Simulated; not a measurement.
# Ga: energy and pressure over a range of volumes

How stiff is Ga, and at what volume does the pressure vanish? The cell is scaled evenly, atoms carried along, and solved with LAPW, PAW and all-electron datasets made for the crystal.

Program: an electronic-structure code. Level of theory: DFT PBE, scalar-relativistic. These are calculated values, not measurements.

## (1) The starting structure

It takes space group I4/mmm (No. 139, tetragonal). Conventional cell: a = 2.808 Å, b = 2.808 Å, c = 4.458 Å, α = 90.00°, β = 90.00°, γ = 90.00°. Ga (site symmetry 4/mmm) is surrounded by 12 Ga at 2.81 to 2.99 Å.

Coordinates:

```
CELL_PARAMETERS angstrom
-1.40400 1.40400 2.22900
1.40400 -1.40400 2.22900
1.40400 1.40400 -2.22900
ATOMIC_POSITIONS crystal
Ga 0.00000 0.00000 0.00000
```

## (2) Volume × 0.94, LAPW

Contents of input.yaml:

```yaml
crystal:
  lattice:
    - [-1.3753388966, 1.3753388966, 2.1834974363]
    - [1.3753388966, -1.3753388966, 2.1834974363]
    - [1.3753388966, 1.3753388966, -2.1834974363]
  atoms:
    - { symbol: Ga, position: [0.0, 0.0, 0.0] }
kpoints:
  mp_grid: { grid: [14, 14, 16] }
  band_path:
    path:
      - [0.0, 0.0, 0.0]
      - [0.0, 0.0, 0.5]
      - [0.25, 0.25, 0.25]
      - [0.0, 0.5, 0.0]
      - [0.0, 0.0, 0.0]
      - [0.5, 0.5, -0.5]
      - [0.3491868475, 0.6508131525, -0.3491868475]
      - [-0.3491868475, 0.3491868475, 0.3491868475]
      - [0.0, 0.0, 0.0]
    npoints: 5
scf:
  occupations: { method: fermi_dirac, width: 0.05 }
hamiltonian:
  xc: pbe
  pseudopotentials: { kind: all_electron, lapw: { basis_error: 0.00025 } }
output:
  forces: true
  stress: true
  eigenvalues: true
```

Started as:

```sh
$ dft run input.yaml --threads 1 --pin off --max-ram 3072MiB --backend cpu --events-out ev --progress --plain --runs-dir out
```

The program printed (excerpt; [...] marks lines left out):

```text
Warning: crystal.symmetry: narrowed to the stabiliser of the k-point mesh — unitary ops 16 → 4; excluded 12 operations that carry a point of the 14×14×16 mesh (shift [0, 0, 0]) off the mesh (the run samples exactly the mesh kpoints.mp_grid names, as under crystal.symmetry.detect: false, [...]
LAPW: plane waves up to 8.598 Å⁻¹, error target 2.5e-4 eV per atom; small_component_spin mean_spin; Ga in spheres of 1.375 Å, 21 of its electrons in bands, Dirac shells []
[...]
Pseudopotentials: kind: all_electron
Pseudopotential: Ga, LAPW, valence charge 21, Koelling and Harmon's equation, gaussian nucleus
Functional definition: PBE
[...]
Crystal: 1 atoms, lattice volume = 16.521 Å³
Basis set: ecut = 281.68294497122645 eV, 169 PW (Γ), FFT grids on a1+a3, a2+a3, a3, exchange–correlation at level 2
[...]
SCF iter   7: F=-52899.766912 eV  HF=-52899.766912 eV  |F-HF|=9.46e-11  |Δ(HF+E_count)|=   2.57e-8  Δρ=1.19e-6  dr2=1.48e-10  ethr=2.84e-10  ⟨swp⟩=2.2  Hψ=36259  notcnv=0
[...]
NSCF: frozen V_eff on 41 k-points
SCF converged after 7 iterations
Free energy (F): -52899.766912 eV
[...]
E sigma→0 (E₀):  -52899.765504 eV
Entropy (-TS):   -0.002816 eV (-2.816 meV/atom)
Fermi energy:    14.036592 eV
[...]
--- Forces (eV/Å), atoms counted from 1 ---
  atom   1  Ga    -0.00000000    -0.00000000     0.00000000
[...]
--- Stress (GPa, compression-positive) ---
        9.517293       0.310582       0.110138
        0.310582       9.517293       0.110138
        0.110138       0.110138       8.740468
  P = ⅓ Tr σ = 9.2584 GPa (92.584 kbar)
--- Band table (eV; the first three rows and the last of 849) ---
  k-point 0: bands = ["-129.8416", "-80.5812", "-80.5645", "-80.5634", "-1.1584", "-1.0049", "-1.0041", "-0.9752", "-0.8166", "1.8582", "27.7491", "27.7499", "27.8548", "30.7489", "30.7991"]
[...]
```

Run time: 69 s. Hardware: 1 thread of Arm Neoverse V1, shared host; peak memory 0.83 GiB.

In short: pressure 9.26 GPa; no gap.

## (3) Volume × 0.94, PAW

Contents of input.yaml:

```yaml
crystal:
  lattice:
    - [-1.3753388966, 1.3753388966, 2.1834974363]
    - [1.3753388966, -1.3753388966, 2.1834974363]
    - [1.3753388966, 1.3753388966, -2.1834974363]
  atoms:
    - { symbol: Ga, position: [0.0, 0.0, 0.0] }
kpoints:
  mp_grid: { grid: [14, 14, 16] }
scf:
  occupations: { method: fermi_dirac, width: 0.05 }
hamiltonian:
  xc: pbe
  pseudopotentials: { kind: paw }
output:
  forces: true
  stress: true
  eigenvalues: true
  efg: { contact_densities: true }
```

Started as:

```sh
$ dft run input.yaml --threads 1 --pin off --max-ram 3072MiB --backend cpu --events-out ev --progress --plain --runs-dir out
```

The program printed (excerpt; [...] marks lines left out):

```text
Warning: crystal.symmetry: narrowed to the stabiliser of the k-point mesh — unitary ops 16 → 4; excluded 12 operations that carry a point of the 14×14×16 mesh (shift [0, 0, 0]) off the mesh (the run samples exactly the mesh kpoints.mp_grid names, as under crystal.symmetry.detect: false, [...]
Pseudopotentials: kind: paw
Pseudopotential: Ga, paw, valence charge 13, recommended cutoff 420 eV (normal)
[... 1 set-up line as earlier in the session ...]
[...]
Crystal: 1 atoms, lattice volume = 16.521 Å³
[...]
        9.483587       0.305989       0.110343
        0.305989       9.483587       0.110343
        0.110343       0.110343       8.707230
  P = ⅓ Tr σ = 9.2248 GPa (92.248 kbar)
--- PAW observables at the nuclei: V_zz in 10²¹ V/m², potentials from the cell's mean, atoms counted from 1 ---
  atom   1  Ga V_zz =    +2.298074   η = 0.1172   by run symmetry: allowed
            electrostatic potential = -4135.229878 V   contact ρ = 187441.588487 e/Å³
--- Band table (eV; the first three rows and the last of 849) ---
  k-point 0: bands = ["-3.5058", "-3.3527", "-3.3518", "-3.3233", "-3.1636", "-0.4883", "25.3908", "25.3916", "25.4964", "28.3880", "28.4615"]
[...]
```

It took 11 s on 1 thread of Arm Neoverse V1, shared host; peak memory 0.45 GiB.

Result: pressure 9.22 GPa; no gap; Vzz Ga 2.3 (10²¹ V/m²).

## (4) Volume × 0.94, crystal datasets

Edit input.yaml of step 3 so:

```diff
@@ -13,3 +13,3 @@
   xc: pbe
-  pseudopotentials: { kind: paw }
+  pseudopotentials: { kind: all_electron, datasets: crystal }
 output:
```

Started as:

```sh
$ dft run input.yaml --threads 1 --pin off --max-ram 3072MiB --backend cpu --events-out ev --progress --plain --runs-dir out
```

The program printed (excerpt; [...] marks lines left out):

```text
Warning: crystal.symmetry: narrowed to the stabiliser of the k-point mesh — unitary ops 16 → 4; excluded 12 operations that carry a point of the 14×14×16 mesh (shift [0, 0, 0]) off the mesh (the run samples exactly the mesh kpoints.mp_grid names, as under crystal.symmetry.detect: false, [...]
[... 1 set-up line as earlier in the session ...]
Pseudopotential: Ga, paw, valence charge 13, recommended cutoff 240 eV (normal), Koelling and Harmon's equation, gaussian nucleus
[... 1 set-up line as earlier in the session ...]
[...]
Crystal: 1 atoms, lattice volume = 16.521 Å³
[...]
--- Stress (GPa, compression-positive) ---
        9.520350       0.310666       0.110133
        0.310666       9.520350       0.110133
        0.110133       0.110133       8.741653
  P = ⅓ Tr σ = 9.2608 GPa (92.608 kbar)
--- PAW observables at the nuclei: V_zz in 10²¹ V/m², potentials from the cell's mean, atoms counted from 1 ---
  atom   1  Ga V_zz =    +2.303775   η = 0.1184   by run symmetry: allowed
            electrostatic potential = -4135.197383 V   contact ρ = 187511.301978 e/Å³
--- Band table (eV; the first three rows and the last of 849) ---
  k-point 0: bands = ["-1.1588", "-1.0048", "-1.0039", "-0.9749", "-0.8170", "1.8582", "27.7491", "27.7498", "27.8549"]
[...]
```

It took 45 s on 1 thread of Arm Neoverse V1, shared host; peak memory 0.6 GiB.

In short: pressure 9.26 GPa; no gap; Vzz Ga 2.3 (10²¹ V/m²).

## (5) Volume × 0.96, LAPW

Contents of input.yaml:

```yaml
crystal:
  lattice:
    - [-1.3850247009, 1.3850247009, 2.1988746855]
    - [1.3850247009, -1.3850247009, 2.1988746855]
    - [1.3850247009, 1.3850247009, -2.1988746855]
  atoms:
    - { symbol: Ga, position: [0.0, 0.0, 0.0] }
kpoints:
  mp_grid: { grid: [14, 14, 16] }
  band_path:
    path:
      - [0.0, 0.0, 0.0]
      - [0.0, 0.0, 0.5]
      - [0.25, 0.25, 0.25]
      - [0.0, 0.5, 0.0]
      - [0.0, 0.0, 0.0]
      - [0.5, 0.5, -0.5]
      - [0.3491868475, 0.6508131525, -0.3491868475]
      - [-0.3491868475, 0.3491868475, 0.3491868475]
      - [0.0, 0.0, 0.0]
    npoints: 5
scf:
  occupations: { method: fermi_dirac, width: 0.05 }
hamiltonian:
  xc: pbe
  pseudopotentials: { kind: all_electron, lapw: { basis_error: 0.00025 } }
output:
  forces: true
  stress: true
  eigenvalues: true
```

Started as:

```sh
$ dft run input.yaml --threads 1 --pin off --max-ram 3072MiB --backend cpu --events-out ev --progress --plain --runs-dir out
```

The program printed (excerpt; [...] marks lines left out):

```text
Warning: crystal.symmetry: narrowed to the stabiliser of the k-point mesh — unitary ops 16 → 4; excluded 12 operations that carry a point of the 14×14×16 mesh (shift [0, 0, 0]) off the mesh (the run samples exactly the mesh kpoints.mp_grid names, as under crystal.symmetry.detect: false, [...]
LAPW: plane waves up to 8.525 Å⁻¹, error target 2.5e-4 eV per atom; small_component_spin mean_spin; Ga in spheres of 1.385 Å, 21 of its electrons in bands, Dirac shells []
[...]
[... 1 set-up line as earlier in the session ...]
[...]
Entropy (-TS):   -0.002710 eV (-2.710 meV/atom)
Fermi energy:    13.655912 eV
[...]
--- Forces (eV/Å), atoms counted from 1 ---
  atom   1  Ga    -0.00000000     0.00000000     0.00000000
[...]
--- Stress (GPa, compression-positive) ---
        7.690163       0.140043       0.107509
        0.140043       7.690163       0.107509
        0.107509       0.107509       6.931737
  P = ⅓ Tr σ = 7.4374 GPa (74.374 kbar)
--- Band table (eV; the first three rows and the last of 849) ---
  k-point 0: bands = ["-130.1898", "-80.9295", "-80.9130", "-80.9122", "-1.4936", "-1.3474", "-1.3467", "-1.3198", "-1.1683", "1.6698", "27.1284", "27.1289", "27.2138", "30.2317", "30.2622"]
[...]
```

It took 70 s on 1 thread of Arm Neoverse V1, shared host; peak memory 0.82 GiB.

In short: pressure 7.44 GPa; no gap.

## (6) Volume × 0.96, PAW

Contents of input.yaml:

```yaml
crystal:
  lattice:
    - [-1.3850247009, 1.3850247009, 2.1988746855]
    - [1.3850247009, -1.3850247009, 2.1988746855]
    - [1.3850247009, 1.3850247009, -2.1988746855]
  atoms:
    - { symbol: Ga, position: [0.0, 0.0, 0.0] }
kpoints:
  mp_grid: { grid: [14, 14, 16] }
scf:
  occupations: { method: fermi_dirac, width: 0.05 }
hamiltonian:
  xc: pbe
  pseudopotentials: { kind: paw }
output:
  forces: true
  stress: true
  eigenvalues: true
  efg: { contact_densities: true }
```

Started as:

```sh
$ dft run input.yaml --threads 1 --pin off --max-ram 3072MiB --backend cpu --events-out ev --progress --plain --runs-dir out
```

The program printed (excerpt; [...] marks lines left out):

```text
Warning: crystal.symmetry: narrowed to the stabiliser of the k-point mesh — unitary ops 16 → 4; excluded 12 operations that carry a point of the 14×14×16 mesh (shift [0, 0, 0]) off the mesh (the run samples exactly the mesh kpoints.mp_grid names, as under crystal.symmetry.detect: false, [...]
[... 3 set-up lines as earlier in the session ...]
[...]
Crystal: 1 atoms, lattice volume = 16.872 Å³
[...]
        7.659190       0.136180       0.107503
        0.136180       7.659190       0.107503
        0.107503       0.107503       6.901773
  P = ⅓ Tr σ = 7.4067 GPa (74.067 kbar)
--- PAW observables at the nuclei: V_zz in 10²¹ V/m², potentials from the cell's mean, atoms counted from 1 ---
  atom   1  Ga V_zz =    +2.234130   η = 0.0745   by run symmetry: allowed
            electrostatic potential = -4134.872983 V   contact ρ = 187442.172966 e/Å³
--- Band table (eV; the first three rows and the last of 849) ---
  k-point 0: bands = ["-3.7921", "-3.6463", "-3.6457", "-3.6190", "-3.4666", "-0.6280", "24.8196", "24.8201", "24.9049", "27.9427", "27.9506"]
[...]
```

Run time: 11 s. Hardware: 1 thread of Arm Neoverse V1, shared host; peak memory 0.45 GiB.

Result: pressure 7.41 GPa; no gap; Vzz Ga 2.2 (10²¹ V/m²).

## (7) Volume × 0.96, crystal datasets

Edit input.yaml of step 6 so:

```diff
@@ -13,3 +13,3 @@
   xc: pbe
-  pseudopotentials: { kind: paw }
+  pseudopotentials: { kind: all_electron, datasets: crystal }
 output:
```

Started as:

```sh
$ dft run input.yaml --threads 1 --pin off --max-ram 3072MiB --backend cpu --events-out ev --progress --plain --runs-dir out
```

The program printed (excerpt; [...] marks lines left out):

```text
Warning: crystal.symmetry: narrowed to the stabiliser of the k-point mesh — unitary ops 16 → 4; excluded 12 operations that carry a point of the 14×14×16 mesh (shift [0, 0, 0]) off the mesh (the run samples exactly the mesh kpoints.mp_grid names, as under crystal.symmetry.detect: false, [...]
[... 3 set-up lines as earlier in the session ...]
[...]
Crystal: 1 atoms, lattice volume = 16.872 Å³
[...]
--- Stress (GPa, compression-positive) ---
        7.692906       0.140116       0.107502
        0.140116       7.692906       0.107502
        0.107502       0.107502       6.932689
  P = ⅓ Tr σ = 7.4395 GPa (74.395 kbar)
--- PAW observables at the nuclei: V_zz in 10²¹ V/m², potentials from the cell's mean, atoms counted from 1 ---
  atom   1  Ga V_zz =    +2.250650   η = 0.0753   by run symmetry: allowed
            electrostatic potential = -4134.842250 V   contact ρ = 187511.889745 e/Å³
--- Band table (eV; the first three rows and the last of 849) ---
  k-point 0: bands = ["-1.4940", "-1.3472", "-1.3466", "-1.3195", "-1.1687", "1.6698", "27.1283", "27.1289", "27.2139"]
[...]
```

Run time: 46 s. Hardware: 1 thread of Arm Neoverse V1, shared host; peak memory 0.6 GiB.

In short: pressure 7.44 GPa; no gap; Vzz Ga 2.3 (10²¹ V/m²).

## (8) Volume × 0.98, LAPW

Contents of input.yaml:

```yaml
crystal:
  lattice:
    - [-1.3945768973, 1.3945768973, 2.2140398177]
    - [1.3945768973, -1.3945768973, 2.2140398177]
    - [1.3945768973, 1.3945768973, -2.2140398177]
  atoms:
    - { symbol: Ga, position: [0.0, 0.0, 0.0] }
kpoints:
  mp_grid: { grid: [14, 14, 16] }
  band_path:
    path:
      - [0.0, 0.0, 0.0]
      - [0.0, 0.0, 0.5]
      - [0.25, 0.25, 0.25]
      - [0.0, 0.5, 0.0]
      - [0.0, 0.0, 0.0]
      - [0.5, 0.5, -0.5]
      - [0.3491868475, 0.6508131525, -0.3491868475]
      - [-0.3491868475, 0.3491868475, 0.3491868475]
      - [0.0, 0.0, 0.0]
    npoints: 5
scf:
  occupations: { method: fermi_dirac, width: 0.05 }
hamiltonian:
  xc: pbe
  pseudopotentials: { kind: all_electron, lapw: { basis_error: 0.00025 } }
output:
  forces: true
  stress: true
  eigenvalues: true
```

Started as:

```sh
$ dft run input.yaml --threads 1 --pin off --max-ram 3072MiB --backend cpu --events-out ev --progress --plain --runs-dir out
```

The program printed (excerpt; [...] marks lines left out):

```text
Warning: crystal.symmetry: narrowed to the stabiliser of the k-point mesh — unitary ops 16 → 4; excluded 12 operations that carry a point of the 14×14×16 mesh (shift [0, 0, 0]) off the mesh (the run samples exactly the mesh kpoints.mp_grid names, as under crystal.symmetry.detect: false, [...]
LAPW: plane waves up to 8.453 Å⁻¹, error target 2.5e-4 eV per atom; small_component_spin mean_spin; Ga in spheres of 1.395 Å, 21 of its electrons in bands, Dirac shells []
[...]
[... 1 set-up line as earlier in the session ...]
[...]
Entropy (-TS):   -0.002647 eV (-2.647 meV/atom)
Fermi energy:    13.292673 eV
[...]
--- Forces (eV/Å), atoms counted from 1 ---
  atom   1  Ga    -0.00000000    -0.00000000     0.00000000
[...]
--- Stress (GPa, compression-positive) ---
        6.026827       0.015888       0.101800
        0.015888       6.026827       0.101800
        0.101800       0.101800       5.331678
  P = ⅓ Tr σ = 5.7951 GPa (57.951 kbar)
--- Band table (eV; the first three rows and the last of 849) ---
  k-point 0: bands = ["-130.5253", "-81.2651", "-81.2488", "-81.2483", "-1.8168", "-1.6774", "-1.6770", "-1.6518", "-1.5071", "1.4892", "26.5311", "26.5315", "26.5974", "29.6861", "29.7928"]
[...]
```

Wall time 70 s (1 thread of Arm Neoverse V1, shared host); peak memory 0.84 GiB.

Read from it: pressure 5.80 GPa; no gap.

## (9) Volume × 0.98, PAW

Contents of input.yaml:

```yaml
crystal:
  lattice:
    - [-1.3945768973, 1.3945768973, 2.2140398177]
    - [1.3945768973, -1.3945768973, 2.2140398177]
    - [1.3945768973, 1.3945768973, -2.2140398177]
  atoms:
    - { symbol: Ga, position: [0.0, 0.0, 0.0] }
kpoints:
  mp_grid: { grid: [14, 14, 16] }
scf:
  occupations: { method: fermi_dirac, width: 0.05 }
hamiltonian:
  xc: pbe
  pseudopotentials: { kind: paw }
output:
  forces: true
  stress: true
  eigenvalues: true
  efg: { contact_densities: true }
  write_density: true
  write_potential: true
  elf: true
  volumetric_format: npy
```

Started as:

```sh
$ dft run input.yaml --threads 1 --pin off --max-ram 3072MiB --backend cpu --events-out ev --progress --plain --runs-dir out
```

The program printed (excerpt; [...] marks lines left out):

```text
Warning: crystal.symmetry: narrowed to the stabiliser of the k-point mesh — unitary ops 16 → 4; excluded 12 operations that carry a point of the 14×14×16 mesh (shift [0, 0, 0]) off the mesh (the run samples exactly the mesh kpoints.mp_grid names, as under crystal.symmetry.detect: false, [...]
[... 3 set-up lines as earlier in the session ...]
[...]
Crystal: 1 atoms, lattice volume = 17.224 Å³
[...]
        5.998497       0.013349       0.101871
        0.013349       5.998497       0.101871
        0.101871       0.101871       5.304535
  P = ⅓ Tr σ = 5.7672 GPa (57.672 kbar)
--- PAW observables at the nuclei: V_zz in 10²¹ V/m², potentials from the cell's mean, atoms counted from 1 ---
  atom   1  Ga V_zz =    +2.180618   η = 0.0363   by run symmetry: allowed
            electrostatic potential = -4134.527942 V   contact ρ = 187442.727821 e/Å³
--- Band table (eV; the first three rows and the last of 849) ---
  k-point 0: bands = ["-4.0684", "-3.9295", "-3.9290", "-3.9041", "-3.7584", "-0.7619", "24.2696", "24.2699", "24.3359", "27.4429", "27.5285"]
[...]
```

Wall time 15 s (1 thread of Arm Neoverse V1, shared host); peak memory 0.47 GiB.

Result: pressure 5.77 GPa; no gap; Vzz Ga 2.2 (10²¹ V/m²).

## (10) Volume × 0.98, crystal datasets

Edit input.yaml of step 9 so:

```diff
@@ -13,3 +13,3 @@
   xc: pbe
-  pseudopotentials: { kind: paw }
+  pseudopotentials: { kind: all_electron, datasets: crystal }
 output:
@@ -19,5 +19 @@
   efg: { contact_densities: true }
-  write_density: true
-  write_potential: true
-  elf: true
-  volumetric_format: npy
```

Started as:

```sh
$ dft run input.yaml --threads 1 --pin off --max-ram 3072MiB --backend cpu --events-out ev --progress --plain --runs-dir out
```

The program printed (excerpt; [...] marks lines left out):

```text
Warning: crystal.symmetry: narrowed to the stabiliser of the k-point mesh — unitary ops 16 → 4; excluded 12 operations that carry a point of the 14×14×16 mesh (shift [0, 0, 0]) off the mesh (the run samples exactly the mesh kpoints.mp_grid names, as under crystal.symmetry.detect: false, [...]
[... 3 set-up lines as earlier in the session ...]
[...]
Crystal: 1 atoms, lattice volume = 17.224 Å³
[...]
--- Stress (GPa, compression-positive) ---
        6.029131       0.015949       0.101788
        0.015949       6.029131       0.101788
        0.101788       0.101788       5.332530
  P = ⅓ Tr σ = 5.7969 GPa (57.969 kbar)
--- PAW observables at the nuclei: V_zz in 10²¹ V/m², potentials from the cell's mean, atoms counted from 1 ---
  atom   1  Ga V_zz =    +2.198641   η = 0.0371   by run symmetry: allowed
            electrostatic potential = -4134.500381 V   contact ρ = 187512.446621 e/Å³
--- Band table (eV; the first three rows and the last of 849) ---
  k-point 0: bands = ["-1.8172", "-1.6773", "-1.6769", "-1.6515", "-1.5075", "1.4892", "26.5310", "26.5314", "26.5975"]
[...]
```

Wall time 46 s (1 thread of Arm Neoverse V1, shared host); peak memory 0.61 GiB.

This run gives: pressure 5.80 GPa; no gap; Vzz Ga 2.2 (10²¹ V/m²).

## (11) Volume × 0.99, LAPW

Contents of input.yaml:

```yaml
crystal:
  lattice:
    - [-1.3993043128, 1.3993043128, 2.2215450948]
    - [1.3993043128, -1.3993043128, 2.2215450948]
    - [1.3993043128, 1.3993043128, -2.2215450948]
  atoms:
    - { symbol: Ga, position: [0.0, 0.0, 0.0] }
kpoints:
  mp_grid: { grid: [14, 14, 16] }
  band_path:
    path:
      - [0.0, 0.0, 0.0]
      - [0.0, 0.0, 0.5]
      - [0.25, 0.25, 0.25]
      - [0.0, 0.5, 0.0]
      - [0.0, 0.0, 0.0]
      - [0.5, 0.5, -0.5]
      - [0.3491868475, 0.6508131525, -0.3491868475]
      - [-0.3491868475, 0.3491868475, 0.3491868475]
      - [0.0, 0.0, 0.0]
    npoints: 5
scf:
  occupations: { method: fermi_dirac, width: 0.05 }
hamiltonian:
  xc: pbe
  pseudopotentials: { kind: all_electron, lapw: { basis_error: 0.00025 } }
output:
  forces: true
  stress: true
  eigenvalues: true
```

Started as:

```sh
$ dft run input.yaml --threads 1 --pin off --max-ram 3072MiB --backend cpu --events-out ev --progress --plain --runs-dir out
```

The program printed (excerpt; [...] marks lines left out):

```text
Warning: crystal.symmetry: narrowed to the stabiliser of the k-point mesh — unitary ops 16 → 4; excluded 12 operations that carry a point of the 14×14×16 mesh (shift [0, 0, 0]) off the mesh (the run samples exactly the mesh kpoints.mp_grid names, as under crystal.symmetry.detect: false, [...]
LAPW: plane waves up to 8.418 Å⁻¹, error target 2.5e-4 eV per atom; small_component_spin mean_spin; Ga in spheres of 1.399 Å, 21 of its electrons in bands, Dirac shells []
[...]
[... 1 set-up line as earlier in the session ...]
[...]
Entropy (-TS):   -0.002641 eV (-2.641 meV/atom)
Fermi energy:    13.117286 eV
[...]
--- Forces (eV/Å), atoms counted from 1 ---
  atom   1  Ga    -0.00000000    -0.00000000     0.00000000
[...]
--- Stress (GPa, compression-positive) ---
        5.253872      -0.027963       0.098958
       -0.027963       5.253872       0.098958
        0.098958       0.098958       4.601297
  P = ⅓ Tr σ = 5.0363 GPa (50.363 kbar)
--- Band table (eV; the first three rows and the last of 849) ---
  k-point 0: bands = ["-130.6885", "-81.4283", "-81.4121", "-81.4117", "-1.9741", "-1.8380", "-1.8377", "-1.8133", "-1.6718", "1.4017", "26.2409", "26.2411", "26.2980", "29.4211", "29.5642"]
[...]
```

It took 64 s on 1 thread of Arm Neoverse V1, shared host; peak memory 0.82 GiB.

Result: pressure 5.04 GPa; no gap.

(Part 1 of 3 ends here.)
